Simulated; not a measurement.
**B: from a guess to a relaxed structure**

The task: take a trial cell of B to zero force and stress.

Computed with an electronic-structure code (DFT PBE, scalar-relativistic, plane waves, PAW, unless a step's input says otherwise).

**1. The starting structure**

The structure is orthorhombic, space group Pna2_1 (No. 33). The conventional cell has a = 4.778 Å, b = 3.575 Å, c = 3.786 Å, α = 90.00°, β = 90.00°, γ = 90.00°. Around B (site symmetry 1) lie 4 B at 1.63 to 1.77 Å. Around B (site symmetry 1) lie 5 B at 1.63 to 1.77 Å. B (site symmetry 1) has 5 B at 1.63 to 1.70 Å as nearest neighbours.

As a file:

```
CELL_PARAMETERS angstrom
4.77798 0.00000 0.00000
0.00000 3.57539 0.00000
0.00000 0.00000 3.78580
ATOMIC_POSITIONS crystal
B 0.14262 0.86963 0.61392
B 0.35738 0.36963 0.11392
B 0.64262 0.63037 0.61392
B 0.85738 0.13037 0.11392
B 0.10199 0.45405 0.78497
B 0.11927 0.81790 0.04295
B 0.38073 0.31790 0.54295
B 0.39801 0.95405 0.28497
B 0.60199 0.04595 0.78497
B 0.61927 0.68210 0.04295
B 0.88073 0.18210 0.54295
B 0.89801 0.54595 0.28497
```

A structure generator made this guess: 4-, 5-connected net, elements by coordination (Pna2_1, No. 33). The dimensions are guesses.

**2. A first look at the guess**

File input.yaml:

```yaml
crystal:
  lattice:
    - [4.77798235, 0.0, 0.0]
    - [0.0, 3.5753901, 0.0]
    - [0.0, 0.0, 3.78580344]
  atoms:
    - { symbol: B, position: [0.14262199, 0.869633, 0.61391598] }
    - { symbol: B, position: [0.35737801, 0.369633, 0.11391598] }
    - { symbol: B, position: [0.64262199, 0.630367, 0.61391598] }
    - { symbol: B, position: [0.85737801, 0.130367, 0.11391598] }
    - { symbol: B, position: [0.101993, 0.45405199, 0.78496599] }
    - { symbol: B, position: [0.119272, 0.81789602, 0.042953] }
    - { symbol: B, position: [0.380728, 0.31789602, 0.542953] }
    - { symbol: B, position: [0.398007, 0.95405199, 0.28496599] }
    - { symbol: B, position: [0.601993, 0.04594801, 0.78496599] }
    - { symbol: B, position: [0.619272, 0.68210398, 0.042953] }
    - { symbol: B, position: [0.880728, 0.18210398, 0.542953] }
    - { symbol: B, position: [0.898007, 0.54594801, 0.28496599] }
basis:
  ecutwfc: 420
kpoints:
  mp_grid: { grid: [4, 6, 4] }
hamiltonian:
  xc: pbe
scf:
  occupations: { method: gaussian, width: 0.1 }
  lower_state_search: "off"
output:
  forces: true
  stress: true
  eigenvalues: true
```

On the command line:

```bash
$ dft run input.yaml --threads 1 --pin off --max-ram 2560MiB --backend cpu --events-out ev --progress --plain --runs-dir out
```

Log (excerpt; [...] marks lines left out):

```text
[...]
SCF converged after 6 iterations
Free energy (F): -1856.255754 eV
[...]
E sigma→0 (E₀):  -1856.244251 eV
Entropy (-TS):   -0.023005 eV (-1.917 meV/atom)
Fermi energy:    14.598316 eV
[...]
--- Forces (eV/Å), atoms counted from 1 ---
  atom   1  B      0.01258141     1.22146390    -3.07380319
  atom   2  B     -0.01258141     1.22146390    -3.07380319
  atom   3  B      0.01258141    -1.22146390    -3.07380319
  atom   4  B     -0.01258141    -1.22146390    -3.07380319
  atom   5  B      0.54248383    -1.62439745     0.29514206
  atom   6  B      0.36645788     0.00286111     2.77866930
  atom   7  B     -0.36645788     0.00286111     2.77866930
  atom   8  B     -0.54248383    -1.62439745     0.29514206
[...]
--- Stress (GPa, compression-positive) ---
       85.076108       0.000000       0.000000
        0.000000      85.008767       0.000000
        0.000000       0.000000      60.816253
  P = ⅓ Tr σ = 76.9670 GPa (769.670 kbar)
--- Band table (eV; the first three rows and the last of 36) ---
[...]
```

Run time: 3.5 s. Hardware: 1 thread of Intel Xeon Platinum 8488C (Sapphire Rapids), shared host; peak memory 0.36 GiB.

The probe gives pressure 77.0 GPa, largest force 3.31 eV/Å, gap on this mesh none (metal). A cheap, loose relaxation comes first.

**3. Rough relaxation on the coarse mesh**

input.yaml: that of step 2 with these lines changed.

```diff
@@ -31 +31,6 @@
   eigenvalues: true
+relax:
+  adjacent_minimum: "off"
+  f_tol: 0.04
+  max_steps: 70
+  cell: { stress_tol: 0.4 }
```

On the command line:

```bash
$ dft run input.yaml --threads 1 --pin off --max-ram 2560MiB --backend cpu --events-out ev --progress --plain --runs-dir out
```

Log:

```text
Warning: RAYON_NUM_THREADS=1 ignored (pool sized by the plan → 1); use --threads N
Engine: dft, x86_64-unknown-linux-gnu
Pseudopotentials: kind: paw
Pseudopotential: B, paw, valence charge 3, recommended cutoff 420 eV (normal), B.paw
Functional definition: PBE
  parameter kappa = 0.804
  parameter beta = 0.06672455060314922
  exchange = pbe_x(kappa = kappa, mu = beta*pi^2/3)
  correlation = pbe_c(beta = beta)
Crystal: 12 atoms, lattice volume = 64.673 Å³
Basis set: ecut = 420 eV, 1257 PW (Γ), exchange–correlation on 64×48×54 points (8 copies of the dense FFT grid, shifted against one another)
Bands: 30, of which v1, the nominal top of the filled ones, is band 18 counted from 1 (17 counted from 0)
Symmetry: 4 space group operations
Space group: Pna21 (ITA 33), of the structure as read, at distance tolerance 4.0e-5 Å
k-points: 36 of 96 (time reversal used)
Non-local potential: B, projectors of the file, l = 0: 2, l = 1: 2, l = 2: 1
PAW form: soft (Blöchl's): semilocal exchange-correlation on the pseudo side does not see the compensation charge
PAW one-centre angular grid: B, 110 points (default); XC on 64 Gauss nodes
Initial density: superposition of atomic densities (neutral atoms: chi_scale 0, normalization atom), corrected by the library's trained network
Initial wavefunctions: pseudopotential atomic-orbital guess
Functional: x = pbe(κ = 0.804, μ = 0.2195149727645171), c = pbe(β = 0.06672455060314922)
SCF iter   1: F=—  HF=-1856.286501 eV  |F-HF|=—  |Δ(HF+E_count)|=         —  Δρ=1.18e-2  dr2=8.82e-2  ethr=1.77e-3  ⟨swp⟩=5.3  Hψ=5231  notcnv=0  defer=52
preconditioner: auto → Kerker (q_TF=auto, 2.474 Å⁻¹)  [metal: Δε(μ)=0.026 eV  Ē_g=12.852 eV  σ=0.100 eV  W_gap=0.15  n_scr=18 (ndim 8)  ℏωp=27.7 eV  f_vac=0.000  D(μ)=4.46/eV (n_scr^D=40)]
SCF iter   2: F=—  HF=-1856.266415 eV  |F-HF|=—  |Δ(HF+E_count)|=   2.01e-2  Δρ=6.69e-3  dr2=2.87e-2  ethr=2.45e-4  ⟨swp⟩=1.0  Hψ=1368  notcnv=0  defer=81
SCF iter   3: F=—  HF=-1856.255786 eV  |F-HF|=—  |Δ(HF+E_count)|=   1.06e-2  Δρ=5.34e-4  dr2=1.88e-4  ethr=7.96e-5  ⟨swp⟩=2.4  Hψ=1484  notcnv=0  defer=81
SCF iter   4: F=—  HF=-1856.255751 eV  |F-HF|=—  |Δ(HF+E_count)|=   3.54e-5  Δρ=1.47e-4  dr2=1.04e-5  ethr=5.21e-7  ⟨swp⟩=2.2  Hψ=1530  notcnv=0  defer=81
SCF iter   5: F=—  HF=-1856.255754 eV  |F-HF|=—  |Δ(HF+E_count)|=   3.06e-6  Δρ=1.85e-5  dr2=1.50e-7  ethr=2.89e-8  ⟨swp⟩=2.1  Hψ=1536  notcnv=0  defer=81
SCF iter   6: F=-1856.255754 eV  HF=-1856.255754 eV  |F-HF|=3.45e-10  |Δ(HF+E_count)|=   3.41e-8  Δρ=3.73e-6  dr2=5.81e-9  ethr=2.78e-10  ⟨swp⟩=9.4  Hψ=4551  notcnv=0
SCF 1 converged in 6 iterations: F = -1856.255754 eV  dr2 = 5.81e-9
relax step   1: F+E_penalty+E_count = -1856.25575374 eV  Δ(F+E_penalty+E_count) = +0.000e0 eV  max|allowed force component| = 3.074e0 eV/Å  Δτ_max = 0.0000 Å  P = +76.967 GPa  Ω = 64.673 Å³  (6 SCF iters, dr2 threshold 1.00e-7 eV, accepted)
Crystal: 12 atoms, lattice volume = 70.220 Å³
Basis set: ecut = 420 eV, 1373 PW (Γ), exchange–correlation on 64×48×54 points (8 copies of the dense FFT grid, shifted against one another)
Initial density: handed on by an earlier stage of this run
Initial wavefunctions: those handed on with the density
iter 1 solved again at ethr=4.38e-4 eV; its pass at ethr=3.10e-3 eV (dr2=1.58e-1 eV) is discarded
SCF iter   1: F=—  HF=-1859.307650 eV  |F-HF|=—  |Δ(HF+E_count)|=         —  Δρ=1.56e-2  dr2=1.55e-1  ethr=4.38e-4  ⟨swp⟩=1.9  Hψ=5898  notcnv=0
preconditioner: auto → Kerker (q_TF=auto, 2.441 Å⁻¹)  [metal: Δε(μ)=0.008 eV  Ē_g=12.250 eV  σ=0.100 eV  W_gap=0.05  n_scr=18 (ndim 8)  ℏωp=26.6 eV  f_vac=0.000  D(μ)=5.49/eV (n_scr^D=62)]
SCF iter   2: F=—  HF=-1859.270649 eV  |F-HF|=—  |Δ(HF+E_count)|=   3.70e-2  Δρ=8.93e-3  dr2=4.98e-2  ethr=4.30e-4  ⟨swp⟩=1.0  Hψ=1080  notcnv=0
SCF iter   3: F=—  HF=-1859.253938 eV  |F-HF|=—  |Δ(HF+E_count)|=   1.67e-2  Δρ=8.90e-4  dr2=4.44e-4  ethr=1.38e-4  ⟨swp⟩=2.4  Hψ=1730  notcnv=0
SCF iter   4: F=—  HF=-1859.253926 eV  |F-HF|=—  |Δ(HF+E_count)|=   1.18e-5  Δρ=2.06e-4  dr2=2.31e-5  ethr=1.23e-6  ⟨swp⟩=2.1  Hψ=1725  notcnv=0
SCF iter   5: F=-1859.253930 eV  HF=-1859.253930 eV  |F-HF|=1.43e-8  |Δ(HF+E_count)|=   4.06e-6  Δρ=2.73e-5  dr2=4.56e-7  ethr=3.33e-9  ⟨swp⟩=4.5  Hψ=5279  notcnv=0
SCF 2 converged in 5 iterations: F = -1859.253930 eV  dr2 = 4.56e-7
relax step   2: F+E_penalty+E_count = -1859.25392985 eV  Δ(F+E_penalty+E_count) = -2.998e0 eV  max|allowed force component| = 2.458e0 eV/Å  Δτ_max = 0.0320 Å  P = +40.602 GPa  Ω = 70.220 Å³  energy of the carried Pulay correction = -1.763e-2 eV  (5 SCF iters, dr2 threshold 1.20e-6 eV, accepted)
Crystal: 12 atoms, lattice volume = 74.924 Å³
Basis set: ecut = 420 eV, 1469 PW (Γ), exchange–correlation on 64×48×54 points (8 copies of the dense FFT grid, shifted against one another)
iter 1 solved again at ethr=5.36e-4 eV; its pass at ethr=3.10e-3 eV (dr2=1.93e-1 eV) is discarded
SCF iter   1: F=—  HF=-1861.917102 eV  |F-HF|=—  |Δ(HF+E_count)|=         —  Δρ=1.61e-2  dr2=1.90e-1  ethr=5.36e-4  ⟨swp⟩=1.7  Hψ=6150  notcnv=0
preconditioner: auto → Kerker (q_TF=auto, 2.415 Å⁻¹)  [metal: Δε(μ)=0.044 eV  Ē_g=11.905 eV  σ=0.100 eV  W_gap=0.24  n_scr=20 (ndim 8)  ℏωp=25.7 eV  f_vac=0.000  D(μ)=2.99/eV (n_scr^D=28)]
SCF iter   2: F=—  HF=-1861.871793 eV  |F-HF|=—  |Δ(HF+E_count)|=   4.53e-2  Δρ=9.34e-3  dr2=6.33e-2  ethr=5.27e-4  ⟨swp⟩=1.0  Hψ=1080  notcnv=0
SCF iter   3: F=—  HF=-1861.849364 eV  |F-HF|=—  |Δ(HF+E_count)|=   2.24e-2  Δρ=6.96e-4  dr2=2.70e-4  ethr=1.76e-4  ⟨swp⟩=2.6  Hψ=1724  notcnv=0
SCF iter   4: F=—  HF=-1861.849405 eV  |F-HF|=—  |Δ(HF+E_count)|=   4.11e-5  Δρ=1.83e-4  dr2=1.99e-5  ethr=7.50e-7  ⟨swp⟩=2.2  Hψ=1748  notcnv=0
SCF iter   5: F=-1861.849411 eV  HF=-1861.849411 eV  |F-HF|=3.44e-8  |Δ(HF+E_count)|=   5.46e-6  Δρ=2.65e-5  dr2=5.10e-7  ethr=3.33e-9  ⟨swp⟩=4.0  Hψ=5293  notcnv=0
SCF 3 converged in 5 iterations: F = -1861.849411 eV  dr2 = 5.10e-7
relax step   3: F+E_penalty+E_count = -1861.84941066 eV  Δ(F+E_penalty+E_count) = -2.595e0 eV  max|allowed force component| = 1.923e0 eV/Å  Δτ_max = 0.0536 Å  P = +16.132 GPa  Ω = 74.924 Å³  energy of the carried Pulay correction = -3.149e-2 eV  (5 SCF iters, dr2 threshold 1.20e-6 eV, accepted)
[... from here on, the SCF cycles and remarks between the steps are left out ...]
relax step   4: F+E_penalty+E_count = -1864.11113632 eV  Δ(F+E_penalty+E_count) = -2.262e0 eV  max|allowed force component| = 1.151e0 eV/Å  Δτ_max = 0.0922 Å  P = -1.444 GPa  Ω = 78.919 Å³  energy of the carried Pulay correction = -4.256e-2 eV  (5 SCF iters, dr2 threshold 1.20e-6 eV, accepted)
relax step   5: F+E_penalty+E_count = -1865.24376832 eV  Δ(F+E_penalty+E_count) = -1.133e0 eV  max|allowed force component| = 8.687e-1 eV/Å  Δτ_max = 0.1094 Å  P = -8.532 GPa  Ω = 80.995 Å³  energy of the carried Pulay correction = -4.808e-2 eV  (5 SCF iters, dr2 threshold 1.20e-6 eV, accepted)
relax step   6: F+E_penalty+E_count = -1865.45651584 eV  Δ(F+E_penalty+E_count) = -2.127e-1 eV  max|allowed force component| = 1.113e0 eV/Å  Δτ_max = 0.1641 Å  P = -6.435 GPa  Ω = 82.024 Å³  energy of the carried Pulay correction = -5.075e-2 eV  (6 SCF iters, dr2 threshold 1.20e-6 eV, accepted)
relax step   7: F+E_penalty+E_count = -1865.56290469 eV  Δ(F+E_penalty+E_count) = -1.064e-1 eV  max|allowed force component| = 1.262e0 eV/Å  Δτ_max = 0.2000 Å  P = +1.355 GPa  Ω = 80.101 Å³  energy of the carried Pulay correction = -4.572e-2 eV  (6 SCF iters, dr2 threshold 1.20e-6 eV, accepted)
relax step   8: F+E_penalty+E_count = -1865.87477763 eV  Δ(F+E_penalty+E_count) = -3.119e-1 eV  max|allowed force component| = 7.120e-1 eV/Å  Δτ_max = 0.1039 Å  P = -3.044 GPa  Ω = 80.128 Å³  energy of the carried Pulay correction = -4.579e-2 eV  (6 SCF iters, dr2 threshold 1.20e-6 eV, accepted)
relax step   9: F+E_penalty+E_count = -1866.03614655 eV  Δ(F+E_penalty+E_count) = -1.614e-1 eV  max|allowed force component| = 1.697e-1 eV/Å  Δτ_max = 0.0500 Å  P = +1.269 GPa  Ω = 78.526 Å³  energy of the carried Pulay correction = -4.150e-2 eV  (5 SCF iters, dr2 threshold 1.20e-6 eV, accepted)
relax step  10: F+E_penalty+E_count = -1866.05355093 eV  Δ(F+E_penalty+E_count) = -1.740e-2 eV  max|allowed force component| = 2.669e-2 eV/Å  Δτ_max = 0.0233 Å  P = +0.231 GPa  Ω = 78.969 Å³  energy of the carried Pulay correction = -4.270e-2 eV  (5 SCF iters, dr2 threshold 1.20e-6 eV, accepted)
relax step  11: F+E_penalty+E_count = -1866.05383892 eV  Δ(F+E_penalty+E_count) = -2.880e-4 eV  max|allowed force component| = 4.021e-3 eV/Å  Δτ_max = 0.0023 Å  P = +0.071 GPa  Ω = 79.036 Å³  energy of the carried Pulay correction = -4.288e-2 eV  (3 SCF iters, dr2 threshold 1.10e-6 eV, accepted)
relax step  12: F+E_penalty+E_count = -1866.23139497 eV  Δ(F+E_penalty+E_count) = -1.776e-1 eV  max|allowed force component| = 9.012e-3 eV/Å  Δτ_max = 0.0000 Å  P = +1.880 GPa  Ω = 79.036 Å³  stress off target by 2.90e0 GPa  SCF on the basis re-selected at this cell (its energy is not comparable with the rows above)  (5 SCF iters)
relax step  13: F+E_penalty+E_count = -1866.23468353 eV  Δ(F+E_penalty+E_count) = -3.289e-3 eV  max|allowed force component| = 2.660e-2 eV/Å  Δτ_max = 0.0015 Å  P = -0.056 GPa  Ω = 79.659 Å³  energy of the carried Pulay correction = -1.513e-3 eV  (4 SCF iters, dr2 threshold 1.20e-6 eV, accepted)
iter 1 solved again at ethr=2.12e-8 eV; its pass at ethr=3.10e-3 eV (dr2=7.62e-6 eV) is discarded
SCF iter   1: F=—  HF=-1866.236143 eV  |F-HF|=—  |Δ(HF+E_count)|=         —  Δρ=3.58e-5  dr2=3.50e-7  ethr=2.12e-8  ⟨swp⟩=3.1  Hψ=8055  notcnv=0
preconditioner: auto → Resta (q_TF=auto, 2.390 Å⁻¹)  ε∞=5.4  [insulator: Δε(μ)=0.151 eV  Ē_g=11.918 eV  σ=0.100 eV  W_gap=0.64  n_scr=20 (ndim 8)  ℏωp=25.0 eV  f_vac=0.000  D(μ)=0.62/eV (n_scr^D=2)  ε∞_Penn≈5.4]
SCF iter   2: F=—  HF=-1866.236143 eV  |F-HF|=—  |Δ(HF+E_count)|=   5.65e-8  Δρ=2.07e-5  dr2=1.40e-7  ethr=9.72e-10  ⟨swp⟩=1.2  Hψ=1208  notcnv=0
SCF iter   3: F=-1866.236144 eV  HF=-1866.236144 eV  |F-HF|=1.66e-9  |Δ(HF+E_count)|=   2.67e-7  Δρ=1.99e-6  dr2=2.43e-9  ethr=2.13e-11  ⟨swp⟩=4.4  Hψ=4707  notcnv=0
SCF 14 converged in 3 iterations: F = -1866.236144 eV  dr2 = 2.43e-9
relax step  14: F+E_penalty+E_count = -1866.23614368 eV  Δ(F+E_penalty+E_count) = -1.460e-3 eV  max|allowed force component| = 2.656e-2 eV/Å  Δτ_max = 0.0000 Å  P = -0.062 GPa  Ω = 79.659 Å³  stress off target by 1.81e-1 GPa  SCF on the basis re-selected at this cell (its energy is not comparable with the rows above)  (3 SCF iters)
basis re-selected at this cell: Δ(F+E_penalty+E_count) = -1.460e-3 eV, ΔP = -0.006 GPa vs the last step (what re-selecting the basis moved, of the pressure what is left beyond the Pulay correction that the steps carried, after the strain that the cell walked since its last selection, with what the two solves' SCF thresholds leave and, on support functions, any second-order correction that the steps lacked; it is no measure of the basis error at this ecutwfc). This SCF's stress stands 1.81e-1 GPa from its target on what of the cell is left free (relax.cell.stress_tol is 4.00e-1 GPa) and its largest allowed force component is 2.66e-2 eV/Å (relax.f_tol is 4.00e-2 eV/Å): within both
SCF converged after 3 iterations
Free energy (F): -1866.236144 eV
Harris-Foulkes:  -1866.236144 eV  (|F-HF|=1.66e-9)
Internal energy: -1866.233048 eV  (E = F + TS)
E sigma→0 (E₀):  -1866.234596 eV
Entropy (-TS):   -0.003096 eV (-0.258 meV/atom)
Fermi energy:    10.430199 eV
--- Per-component energies (eV) ---
  E_band       = 144.857967
  E_kinetic    = 592.947628
  E_local      = -165.854128  (includes V_loc(G=0)·N_el)
  E_nonlocal   = 136.312788
  E_hartree    = 36.971252
  E_xc         = -387.722815
  E_vxc        = -460.782985  (∫ρ·V_xc dr)
  E_paw        = -942.872196  (= ΣΔE_a)
  E_vpaw       = -31.708250  (= ΣTr[D̂ρ^β])
  E_aug_tail   = -0.000033  (compensation charges beyond the density's cutoff)
  E_ewald      = -1136.015543
  E_smearing   = -0.003096  (= −TS)
  E_closure    = 0.000000  (closes the sum)
  Σ components = -1866.236144   (vs F -1866.236144, Δ=0.00e0)
--- Forces (eV/Å), atoms counted from 1 ---
  atom   1  B     -0.00669988    -0.00550342     0.02655861
  atom   2  B      0.00669988    -0.00550342     0.02655861
  atom   3  B     -0.00669988     0.00550342     0.02655861
  atom   4  B      0.00669988     0.00550342     0.02655861
  atom   5  B     -0.00257102    -0.00573905    -0.00232589
  atom   6  B     -0.00703784     0.00373296    -0.02423115
  atom   7  B      0.00703784     0.00373296    -0.02423115
  atom   8  B      0.00257102    -0.00573905    -0.00232589
  atom   9  B     -0.00257102     0.00573905    -0.00232589
  atom  10  B     -0.00703784    -0.00373296    -0.02423115
  atom  11  B      0.00703784    -0.00373296    -0.02423115
  atom  12  B      0.00257102     0.00573905    -0.00232589
  max |Σ_I F_I| component: 6.30e-6 eV/Å
--- Stress (GPa, compression-positive) ---
       -0.180975      -0.000000       0.000000
       -0.000000      -0.138621       0.000000
        0.000000       0.000000       0.134448
  P = ⅓ Tr σ = -0.0617 GPa (-0.617 kbar)
--- Band table (eV; the first three rows and the last of 36) ---
  k-point 0: bands = ["-5.5644", "-2.0741", "-0.8851", "0.6794", "1.0943", "2.5828", "3.8909", "4.1050", "4.4887", "5.0716", "5.0777", "6.6456", "6.6908", "6.7892", "7.0682", "7.9426", "8.4210", "10.2981", "12.4809", "13.3889", "13.4379", "14.2752", "14.9782", "16.5081", "16.5729", "16.5750", "17.3262", "17.9082", "18.0195", "18.1874"]
  k-point 1: bands = ["-4.9966", "-1.5383", "-0.6849", "-0.3405", "1.5728", "1.6851", "2.4385", "4.2307", "4.4773", "4.9359", "5.5153", "5.9088", "6.3480", "6.3538", "8.2943", "8.5843", "8.7306", "9.8091", "10.4654", "12.5249", "14.0295", "14.9286", "15.2210", "15.6630", "16.1135", "17.4774", "18.4607", "18.7255", "18.9372", "18.9458"]
  k-point 2: bands = ["-3.3165", "-3.3165", "0.0034", "0.0034", "1.2149", "1.2149", "3.0277", "3.0277", "3.9366", "3.9366", "5.9624", "5.9624", "6.4526", "6.4526", "8.3032", "8.3032", "8.5247", "8.5247", "11.7583", "11.7583", "14.2766", "14.2766", "16.5585", "16.5585", "17.6990", "17.6990", "18.7764", "18.7764", "19.7935", "19.7935"]
  k-point 35: bands = ["-1.1237", "-1.1237", "-1.1231", "-1.1231", "-0.1322", "-0.1322", "-0.1308", "-0.1308", "6.3400", "6.3400", "6.3416", "6.3416", "8.1175", "8.1175", "8.1185", "8.1185", "10.8631", "10.8631", "10.8643", "10.8643", "15.2554", "15.2554", "15.2604", "15.2604", "18.2721", "18.2721", "18.2763", "18.2763", "18.6357", "18.6357"]
--- Relaxed structure (12 steps of the walk, 12 accepted, 2 SCFs on fresh bases) ---
  F+E_penalty+E_count = -1866.23614368 eV   max|allowed force component| = 2.656e-2 eV/Å   (the final SCF, on the basis selected at the relaxed cell)
  cell:  # Å, volume = 79.6588 Å³
    - [5.369174549304673, -2.109101637118092e-32, 5.502004270742849e-33]
    - [-1.5782521911672233e-32, 4.170372738347282, 2.106199584718219e-17]
    - [4.35947753031632e-33, 2.230150392023741e-17, 3.5575539806815497]
  atoms:
    - { symbol: B, position: [0.09269738387675482, 0.8123236348147875, 0.554281335449833] }
    - { symbol: B, position: [0.4073026161232452, 0.31232363481478764, 0.054281335449833386] }
    - { symbol: B, position: [0.5926973838767549, 0.6876763651852125, 0.554281335449833] }
    - { symbol: B, position: [0.9073026161232453, 0.18767636518521222, 0.054281335449833386] }
    - { symbol: B, position: [0.12905038516162182, 0.43797459457837556, 0.8139868496965436] }
    - { symbol: B, position: [0.09277428328456343, 0.8120011769150967, 0.07356678485362292] }
    - { symbol: B, position: [0.40722571671543656, 0.31200117691509677, 0.573566784853623] }
    - { symbol: B, position: [0.37094961483837824, 0.9379745945783757, 0.3139868496965436] }
    - { symbol: B, position: [0.6290503851616218, 0.06202540542162435, 0.8139868496965436] }
    - { symbol: B, position: [0.5927742832845634, 0.6879988230849033, 0.07356678485362293] }
    - { symbol: B, position: [0.9072257167154365, 0.1879988230849032, 0.573566784853623] }
    - { symbol: B, position: [0.870949614838378, 0.5620254054216245, 0.3139868496965436] }
```

Run time: 60 s. Hardware: 1 thread of Intel Xeon Platinum 8488C (Sapphire Rapids), shared host; peak memory 0.4 GiB.

Step by step:

```csv
step,energy from step 1 (eV/cell),largest force component (eV/Å),pressure (GPa),volume (Å³)
1,0.0000,3.0738,76.97,64.67
2,-2.9982,2.4578,40.60,70.22
3,-5.5937,1.9229,16.13,74.92
4,-7.8554,1.1510,-1.44,78.92
5,-8.9880,0.8687,-8.53,81.00
6,-9.2008,1.1134,-6.43,82.02
7,-9.3072,1.2621,1.36,80.10
8,-9.6190,0.7120,-3.04,80.13
9,-9.7804,0.1697,1.27,78.53
10,-9.7978,0.0267,0.23,78.97
11,-9.7981,0.0040,0.07,79.04
12,-9.9756,0.0090,1.88,79.04
13,-9.9789,0.0266,-0.06,79.66
14,-9.9804,0.0266,-0.06,79.66
```

Step 1 is the start. Steps 12, 14 each repeat the geometry before them on a plane-wave basis chosen anew, so the energy can jump there without any move.

|  | before | after | change |
| --- | --- | --- | --- |
| a (Å) | 4.778 | 5.369 | +12.4 % |
| b (Å) | 3.575 | 4.170 | +16.6 % |
| c (Å) | 3.786 | 3.558 | -6.0 % |
| volume (Å³/atom) | 5.39 | 6.64 | +23.2 % |
| shortest distance (Å) | 1.629 | 1.710 | +5.0 % |
| space group (0.01 Å) | Pna2_1 | Pnma | changed |

The run keeps the 4 symmetry operations of the start, so it could not have lowered the symmetry.

(Part 1 of 3 ends here.)
